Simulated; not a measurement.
# Co2NiS4: further runs on the relaxed cell

Aim: for Co2NiS4, relax it again with other functionals.

Computed with an electronic-structure code (DFT PBE, scalar-relativistic, plane waves, PAW, unless a step's input says otherwise).

## 1. The system as given

It takes space group Fd-3m (No. 227, cubic). Conventional cell: a = 9.342 Å, b = 9.342 Å, c = 9.342 Å, α = 90.00°, β = 90.00°, γ = 90.00°. Around Co (site symmetry -3m) lie 6 S at 2.25 Å. Ni (site symmetry -43m) has 4 S at 2.17 Å as nearest neighbours. Around S (site symmetry 3m) lie 1 Ni at 2.17 Å and 3 Co at 2.25 Å.

As a file:

```cif
data_structure
_symmetry_space_group_name_H-M 'Fd-3m:1'
_symmetry_Int_Tables_number 227
_cell_length_a 9.3419
_cell_length_b 9.3419
_cell_length_c 9.3419
_cell_angle_alpha 90.000
_cell_angle_beta 90.000
_cell_angle_gamma 90.000
_cell_volume 815.28
loop_
_atom_site_label
_atom_site_type_symbol
_atom_site_symmetry_multiplicity
_atom_site_Wyckoff_symbol
_atom_site_fract_x
_atom_site_fract_y
_atom_site_fract_z
_atom_site_occupancy
Co1 Co 16 d 0.37500 0.62500 0.37500 1
Ni1 Ni 8 a 0.25000 0.25000 0.25000 1
S1 S 32 e 0.11567 0.38433 0.11567 1
```

It goes back to an entry of the Materials Project, which need not be the stable form.

This cell was relaxed beforehand with the same method: volume 14.56 Å³/atom, gap on the mesh none (metal).

## 2. The cell under LDA

input.yaml

```yaml
crystal:
  lattice:
    - [0.0, 4.6709585488, 4.6709585488]
    - [4.6709585488, 0.0, 4.6709585488]
    - [4.6709585488, 4.6709585488, 0.0]
  atoms:
    - { symbol: Co, position: [0.125, 0.625, 0.125] }
    - { symbol: Co, position: [0.125, 0.125, 0.625] }
    - { symbol: Co, position: [0.125, 0.125, 0.125] }
    - { symbol: Co, position: [0.625, 0.125, 0.125] }
    - { symbol: Ni, position: [0.75, 0.75, 0.75] }
    - { symbol: Ni, position: [0.5, 0.5, 0.5] }
    - { symbol: S, position: [0.8843275814, 0.3470172558, 0.8843275814] }
    - { symbol: S, position: [0.3656724186, 0.3656724186, 0.9029827442] }
    - { symbol: S, position: [0.3656724186, 0.3656724186, 0.3656724186] }
    - { symbol: S, position: [0.9029827442, 0.3656724186, 0.3656724186] }
    - { symbol: S, position: [0.8843275814, 0.8843275814, 0.8843275814] }
    - { symbol: S, position: [0.3470172558, 0.8843275814, 0.8843275814] }
    - { symbol: S, position: [0.3656724186, 0.9029827442, 0.3656724186] }
    - { symbol: S, position: [0.8843275814, 0.8843275814, 0.3470172558] }
basis:
  ecutwfc: 420
kpoints:
  mp_grid: { grid: [8, 8, 8] }
hamiltonian:
  xc: lda
scf:
  occupations: { method: gaussian, width: 0.1 }
output:
  forces: true
  stress: true
  eigenvalues: true
  write_density: true
  write_potential: true
  elf: true
  volumetric_format: npy
relax:
  adjacent_minimum: "off"
  f_tol: 0.005
  max_steps: 50
  cell: { stress_tol: 0.05 }
```

Command:

```sh
> dft run input.yaml --threads 4 --pin off --max-ram 10240MiB --backend cpu --events-out ev --progress --plain --runs-dir out
```

The program printed:

```text
Warning: RAYON_NUM_THREADS=4 ignored (pool sized by the plan → 4); use --threads N
Engine: dft, aarch64-unknown-linux-gnu
Pseudopotentials: kind: paw
Pseudopotential: Co, paw, valence charge 17, recommended cutoff 420 eV (normal), Co.paw
Pseudopotential: Ni, paw, valence charge 18, recommended cutoff 420 eV (normal), Ni.paw
Pseudopotential: S, paw, valence charge 6, recommended cutoff 420 eV (normal), S.paw
Functional definition: SPW92
  exchange = slater_x
  correlation = pw_c
Crystal: 14 atoms, lattice volume = 203.821 Å³
Basis set: ecut = 420 eV, 3943 PW (Γ)
Bands: 92, of which v1, the nominal top of the filled ones, is band 76 counted from 1 (75 counted from 0)
Symmetry: 48 space group operations
Space group: Fd-3m (ITA 227), of the structure as read, at distance tolerance 5.9e-5 Å
k-points: 29 of 512
Non-local potential: Co, projectors of the file, l = 0: 3, l = 1: 2, l = 2: 3, l = 3: 1
Non-local potential: Ni, projectors of the file, l = 0: 3, l = 1: 2, l = 2: 3, l = 3: 1
Non-local potential: S, projectors of the file, l = 0: 2, l = 1: 2, l = 2: 2
PAW form: soft (Blöchl's): semilocal exchange-correlation on the pseudo side does not see the compensation charge
PAW frozen core: Co, regenerated for the run's functional, and the local potential with it (the file was generated under x = pbe(κ = 0.804, μ = 0.2195149727645171), c = pbe(β = 0.06672455060314922))
PAW frozen core: Ni, regenerated for the run's functional, and the local potential with it (the file was generated under x = pbe(κ = 0.804, μ = 0.2195149727645171), c = pbe(β = 0.06672455060314922))
PAW frozen core: S, regenerated for the run's functional, and the local potential with it (the file was generated under x = pbe(κ = 0.804, μ = 0.2195149727645171), c = pbe(β = 0.06672455060314922))
PAW one-centre angular grid: Co, 590 points (default); XC on 64 Gauss nodes
PAW one-centre angular grid: Ni, 590 points (default); XC on 64 Gauss nodes
PAW one-centre angular grid: S, 110 points (default); XC on 64 Gauss nodes
Initial density: superposition of atomic densities (neutral atoms: chi_scale 0, normalization atom), corrected by the library's trained network
Initial wavefunctions: pseudopotential atomic-orbital guess
Functional: x = slater, c = lda
SCF iter   1: F=—  HF=-38762.675186 eV  |F-HF|=—  |Δ(HF+E_count)|=         —  Δρ=1.91e-2  dr2=6.85e-1  ethr=1.77e-3  ⟨swp⟩=6.2  Hψ=10325  notcnv=0  defer=32
preconditioner: auto → Kerker (q_TF=auto, 2.598 Å⁻¹)  [metal: Δε(μ)=0.013 eV  Ē_g=7.682 eV  σ=0.100 eV  W_gap=0.07  n_scr=58 (ndim 8)  ℏωp=26.5 eV  f_vac=0.002  D(μ)=5.80/eV (n_scr^D=50)]
SCF iter   2: F=—  HF=-38762.623957 eV  |F-HF|=—  |Δ(HF+E_count)|=   5.12e-2  Δρ=8.83e-3  dr2=1.83e-1  ethr=4.51e-4  ⟨swp⟩=2.0  Hψ=3257  notcnv=0  defer=62
SCF iter   3: F=—  HF=-38762.603860 eV  |F-HF|=—  |Δ(HF+E_count)|=   2.01e-2  Δρ=1.81e-3  dr2=8.44e-3  ethr=1.20e-4  ⟨swp⟩=1.2  Hψ=2520  notcnv=0  defer=62
SCF iter   4: F=—  HF=-38762.603309 eV  |F-HF|=—  |Δ(HF+E_count)|=   5.51e-4  Δρ=5.30e-4  dr2=3.69e-4  ethr=5.55e-6  ⟨swp⟩=2.2  Hψ=4303  notcnv=0  defer=62
SCF iter   5: F=—  HF=-38762.603292 eV  |F-HF|=—  |Δ(HF+E_count)|=   1.69e-5  Δρ=1.21e-4  dr2=2.61e-5  ethr=2.43e-7  ⟨swp⟩=2.8  Hψ=4371  notcnv=0  defer=62
SCF iter   6: F=—  HF=-38762.603063 eV  |F-HF|=—  |Δ(HF+E_count)|=   2.29e-4  Δρ=8.26e-5  dr2=1.04e-5  ethr=1.72e-8  ⟨swp⟩=2.0  Hψ=4023  notcnv=0  defer=67
SCF iter   7: F=—  HF=-38762.603063 eV  |F-HF|=—  |Δ(HF+E_count)|=   4.40e-7  Δρ=2.89e-5  dr2=2.05e-6  ethr=6.83e-9  ⟨swp⟩=2.0  Hψ=3156  notcnv=0  defer=67
SCF iter   8: F=—  HF=-38762.603063 eV  |F-HF|=—  |Δ(HF+E_count)|=   1.52e-7  Δρ=8.63e-6  dr2=3.04e-7  ethr=1.35e-9  ⟨swp⟩=2.1  Hψ=3154  notcnv=0  defer=67
SCF iter   9: F=-38762.603062 eV  HF=-38762.603063 eV  |F-HF|=6.37e-8  |Δ(HF+E_count)|=   3.61e-8  Δρ=5.11e-6  dr2=6.80e-8  ethr=6.58e-11  ⟨swp⟩=14.2  Hψ=19236  notcnv=0
SCF 1 converged in 9 iterations: F = -38762.603062 eV  dr2 = 6.80e-8
relax step   1: F+E_penalty+E_count = -38762.60306250 eV  Δ(F+E_penalty+E_count) = +0.000e0 eV  max|allowed force component| = 8.219e-2 eV/Å  Δτ_max = 0.0000 Å  P = -10.253 GPa  Ω = 203.821 Å³  (9 SCF iters, dr2 threshold 1.00e-7 eV, accepted)
[... from here on, the SCF cycles and remarks between the steps are left out ...]
relax step   2: F+E_penalty+E_count = -38763.01733039 eV  Δ(F+E_penalty+E_count) = -4.143e-1 eV  max|allowed force component| = 1.220e-2 eV/Å  Δτ_max = 0.0030 Å  P = -4.542 GPa  Ω = 195.050 Å³  energy of the carried Pulay correction = +4.502e-3 eV  (7 SCF iters, dr2 threshold 1.40e-6 eV, accepted)
relax step   3: F+E_penalty+E_count = -38763.10209648 eV  Δ(F+E_penalty+E_count) = -8.477e-2 eV  max|allowed force component| = 2.291e-4 eV/Å  Δτ_max = 0.0057 Å  P = +0.738 GPa  Ω = 188.466 Å³  energy of the carried Pulay correction = +8.014e-3 eV  (7 SCF iters, dr2 threshold 1.40e-6 eV, accepted)
relax step   4: F+E_penalty+E_count = -38763.10356195 eV  Δ(F+E_penalty+E_count) = -1.465e-3 eV  max|allowed force component| = 3.285e-4 eV/Å  Δτ_max = 0.0009 Å  P = -0.041 GPa  Ω = 189.364 Å³  energy of the carried Pulay correction = +7.528e-3 eV  (6 SCF iters, dr2 threshold 1.36e-6 eV, accepted)
relax step   5: F+E_penalty+E_count = -38763.09798345 eV  Δ(F+E_penalty+E_count) = +5.578e-3 eV  max|allowed force component| = 2.311e-4 eV/Å  Δτ_max = 0.0000 Å  P = -0.076 GPa  Ω = 189.364 Å³  stress off target by 7.57e-2 GPa  SCF on the basis re-selected at this cell (its energy is not comparable with the rows above)  (7 SCF iters)
relax step   6: F+E_penalty+E_count = -38763.09805562 eV  Δ(F+E_penalty+E_count) = -7.217e-5 eV  max|allowed force component| = 9.146e-6 eV/Å  Δτ_max = 0.0001 Å  P = -0.000 GPa  Ω = 189.276 Å³  energy of the carried Pulay correction = +5.112e-5 eV  (6 SCF iters, dr2 threshold 1.43e-8 eV, accepted)
relax step   7: F+E_penalty+E_count = -38763.09805474 eV  Δ(F+E_penalty+E_count) = +8.837e-7 eV  max|allowed force component| = 7.295e-6 eV/Å  Δτ_max = 0.0000 Å  P = -0.001 GPa  Ω = 189.276 Å³  stress off target by 7.56e-4 GPa  SCF on the basis re-selected at this cell (its energy is not comparable with the rows above)  (8 SCF iters)
basis re-selected at this cell: Δ(F+E_penalty+E_count) = +8.837e-7 eV, ΔP = -0.001 GPa vs the last step (what re-selecting the basis moved, of the pressure what is left beyond the Pulay correction that the steps carried, after the strain that the cell walked since its last selection, with what the two solves' SCF thresholds leave and, on support functions, any second-order correction that the steps lacked; it is no measure of the basis error at this ecutwfc). This SCF's stress stands 7.56e-4 GPa from its target on what of the cell is left free (relax.cell.stress_tol is 5.00e-2 GPa) and its largest allowed force component is 7.29e-6 eV/Å (relax.f_tol is 5.00e-3 eV/Å): within both
SCF converged after 8 iterations
Free energy (F): -38763.098055 eV
Harris-Foulkes:  -38763.098055 eV  (|F-HF|=7.28e-12)
Internal energy: -38763.071659 eV  (E = F + TS)
E sigma→0 (E₀):  -38763.084857 eV
Entropy (-TS):   -0.026396 eV (-1.885 meV/atom)
Fermi energy:    12.206798 eV
--- Per-component energies (eV) ---
  E_band       = -1972.518316
  E_kinetic    = 3275.995206
  E_local      = -25424.839713  (includes V_loc(G=0)·N_el)
  E_nonlocal   = 3351.427113
  E_hartree    = 10818.626740
  E_xc         = -1583.996675
  E_vxc        = -1758.357975  (∫ρ·V_xc dr)
  E_paw        = -13487.800770  (= ΣΔE_a)
  E_vpaw       = -3053.997402  (= ΣTr[D̂ρ^β])
  E_aug_tail   = 0.000985  (compensation charges beyond the density's cutoff)
  E_ewald      = -15716.251368
  E_core_change = 3.766824  (= ΣΔE_core)
  E_smearing   = -0.026396  (= −TS)
  E_closure    = 0.000000  (closes the sum)
  Σ components = -38763.098055   (vs F -38763.098055, Δ=0.00e0)
--- Forces (eV/Å), atoms counted from 1 ---
  atom   1  Co     0.00000000    -0.00000000    -0.00000000
  atom   2  Co     0.00000000    -0.00000000     0.00000000
  atom   3  Co     0.00000000    -0.00000000     0.00000000
  atom   4  Co     0.00000000    -0.00000000    -0.00000000
  atom   5  Ni     0.00000000     0.00000000    -0.00000000
  atom   6  Ni     0.00000000    -0.00000000     0.00000000
  atom   7  S      0.00000729    -0.00000729     0.00000729
  atom   8  S     -0.00000729    -0.00000729     0.00000729
  atom   9  S      0.00000729     0.00000729     0.00000729
  atom  10  S      0.00000729    -0.00000729    -0.00000729
  atom  11  S     -0.00000729    -0.00000729    -0.00000729
  atom  12  S     -0.00000729     0.00000729     0.00000729
  atom  13  S     -0.00000729     0.00000729    -0.00000729
  atom  14  S      0.00000729     0.00000729    -0.00000729
  max |Σ_I F_I| component: 1.85e-17 eV/Å
--- Stress (GPa, compression-positive) ---
       -0.000756      -0.000000       0.000000
        0.000000      -0.000756      -0.000000
        0.000000      -0.000000      -0.000756
  P = ⅓ Tr σ = -0.0008 GPa (-0.008 kbar)
--- Band table (eV; the first three rows and the last of 29) ---
  k-point 0: bands = ["-90.5452", "-90.5452", "-82.1017", "-82.1006", "-82.1006", "-82.1006", "-51.3853", "-51.3853", "-51.3853", "-51.3852", "-51.3852", "-51.3852", "-45.8800", "-45.8800", "-45.8800", "-45.8800", "-45.8800", "-45.8742", "-45.8742", "-45.8742", "-45.7252", "-45.7085", "-45.7085", "-45.7085", "-3.8773", "-1.6298", "-1.2263", "-1.2263", "-1.2263", "-0.9411", "-0.9411", "-0.9411", "3.9555", "4.6854", "4.6854", "4.6854", "5.1291", "5.6598", "5.6598", "7.5160", "7.5160", "7.5986", "7.5986", "7.5986", "8.1169", "8.1169", "8.1169", "8.1282", "8.1282", "8.1282", "9.4877", "9.4877", "9.6138", "9.6138", "9.6138", "9.9998", "9.9998", "9.9998", "10.1979", "10.2082", "10.2082", "10.3516", "10.3516", "10.3516", "10.4304", "10.4304", "10.8349", "10.8349", "10.8349", "11.0236", "11.0236", "11.0236", "11.2270", "11.2270", "11.2270", "13.0210", "13.0210", "13.0210", "14.3700", "14.3700", "14.3700", "14.7782", "14.7782", "14.7782", "14.8395", "14.8395", "16.4682", "16.4682", "16.4682", "17.2736", "17.9870", "17.9870"]
[... 3 lines left out ...]
--- Relaxed structure (5 steps of the walk, 5 accepted, 2 SCFs on fresh bases) ---
  F+E_penalty+E_count = -38763.09805474 eV   max|allowed force component| = 7.295e-6 eV/Å   (the final SCF, on the basis selected at the relaxed cell)
  cell:  # Å, volume = 189.2763 Å³
    - [-1.3335543992343924e-34, 4.557102286088035, 4.557102286088035]
    - [4.557102286088035, 6.249792259098506e-35, 4.557102286088035]
    - [4.557102286088035, 4.557102286088035, -3.423453084601724e-34]
  atoms:
    - { symbol: Co, position: [0.125, 0.6250000000000002, 0.125] }
    - { symbol: Co, position: [0.12500000000000003, 0.12500000000000003, 0.6250000000000002] }
    - { symbol: Co, position: [0.12500000000000003, 0.12500000000000003, 0.12500000000000003] }
    - { symbol: Co, position: [0.6250000000000002, 0.125, 0.125] }
    - { symbol: Ni, position: [0.7500000000000001, 0.7500000000000001, 0.7500000000000001] }
    - { symbol: Ni, position: [0.5000000000000001, 0.5000000000000001, 0.5000000000000001] }
    - { symbol: S, position: [0.8838424062648103, 0.3484727812055697, 0.8838424062648103] }
    - { symbol: S, position: [0.36615759373518997, 0.36615759373518997, 0.9015272187944305] }
    - { symbol: S, position: [0.36615759373518997, 0.36615759373518997, 0.36615759373518997] }
    - { symbol: S, position: [0.9015272187944305, 0.36615759373518997, 0.36615759373518997] }
    - { symbol: S, position: [0.8838424062648103, 0.8838424062648103, 0.8838424062648103] }
    - { symbol: S, position: [0.3484727812055697, 0.8838424062648103, 0.8838424062648103] }
    - { symbol: S, position: [0.36615759373518997, 0.9015272187944305, 0.36615759373518997] }
    - { symbol: S, position: [0.8838424062648103, 0.8838424062648103, 0.3484727812055697] }
```

Wall time 83 s (4 threads of Arm Neoverse V2, shared host); peak memory 0.96 GiB.

Relaxation path:

```csv
step,energy from step 1 (eV/cell),largest force component (eV/Å),pressure (GPa),volume (Å³)
1,0.0000,0.0822,-10.25,203.82
2,-0.4143,0.0122,-4.54,195.05
3,-0.4990,0.0002,0.74,188.47
4,-0.5005,0.0003,-0.04,189.36
5,-0.4949,0.0002,-0.08,189.36
6,-0.4950,0.0000,0.00,189.28
7,-0.4950,0.0000,0.00,189.28
```

Step 1 is the start. Steps 5, 7 each repeat the geometry before them on a plane-wave basis chosen anew, so the energy can jump there without any move.

|  | before | after | change |
| --- | --- | --- | --- |
| a (Å) | 6.606 | 6.445 | -2.4 % |
| b (Å) | 6.606 | 6.445 | -2.4 % |
| c (Å) | 6.606 | 6.445 | -2.4 % |
| volume (Å³/atom) | 14.56 | 13.52 | -7.1 % |
| shortest distance (Å) | 2.174 | 2.113 | -2.8 % |
| space group (0.01 Å) | Fd-3m | Fd-3m | same |

The run keeps the 48 symmetry operations of the start, so it could not have lowered the symmetry.

Density in a lattice plane of the grid's cell (edges 6.44 and 6.44 Å, at 0.348 of the third edge), which holds S.

Ten even steps from '0' (0.07 e/Å³) to '9' (1.15 e/Å³):
```
421125895598421124897797
731113695259731113795159
842001379779741001378437
852000136899741000136899
742000012466531000013578
431000000133321000000234
221000000123332100000012
111111111123664211111111
111123333223697422333322
211235787654466434577764
521135998996433334699898
852124884489532113598348
963112586259731001368626
974111358889841000136998
863210124788741000012579
543110112345431000000234
222111111122221000000012
111122332211111111111111
111224566532111123344321
211235899974211124788864
```
Columns run along the first of these edges and rows up along the second, over one cell in 24 and 20 even steps from the bottom left corner. Atoms in the plane (fractional): S at (0.88, 0.88), S at (0.37, 0.90), S at (0.37, 0.37), S at (0.90, 0.37).

ELF in the same plane.

Ten even steps from ' ' (0.02) to '@' (0.86):
```
%%++::::++@@@@**..::##@@%%++::::++@@@@%%====%%@@
@@##==::==##@@##::  ::%%@@##==::--##@@%%::  ::##
%%%%++::..==%%@@##====##@@%%++::..==%%%%++..  ==
%%%%**::  ..==##@@@@@@@@@@%%**::  ..==##%%######
@@%%**::    ..--**%%@@@@@@%%++::    ..==##@@@@@@
%%##++::      ..::====++++==--::        ::++##%%
====--............::::::::::::............::--==
::::::::--======--::::..::::....::--======--::::
::....::++##%%%%%%**--::::::::..::++##%%%%%%**--
++::..::**@@@@@@@@@@%%==::::::..::**@@@@@@@@@@%%
%%++::::++@@@@%%**##@@%%++::....::**@@@@##**%%@@
@@##==::==##@@**....++@@%%++::..::++@@@@**....**
##%%++::::++####::  ::##@@%%==::..--##@@##--  ::
##%%**--..::++####++++%%@@%%**::....==##@@%%**++
@@%%**--....::==##%%@@@@@@%%**::    ..--##@@@@@@
%%##++--........--++##%%%%##++::        ::++##%%
====--::..::::::..::--======--..............--==
::::..::--==++++++--::::::::::::--========--::::
::....::++##%%%%%%##**--::....::++##%%%%%%##**--
==::..::**@@@@##**%%@@%%++::..::**@@@@@@%%@@@@%%
```
Columns run along the first of these edges and rows up along the second, over one cell in 24 and 20 even steps from the bottom left corner. Atoms in the plane (fractional): S at (0.88, 0.88), S at (0.37, 0.90), S at (0.37, 0.37), S at (0.90, 0.37).

Both are smooth fields of the valence electrons: close to the nuclei they are not physical.

Outside the cores ELF peaks at 0.89 on the S–Co line, 0.8 Å from S; 0.88 on the S–Ni line, 0.7 Å from S.

(Continued in part 2 of 2.)
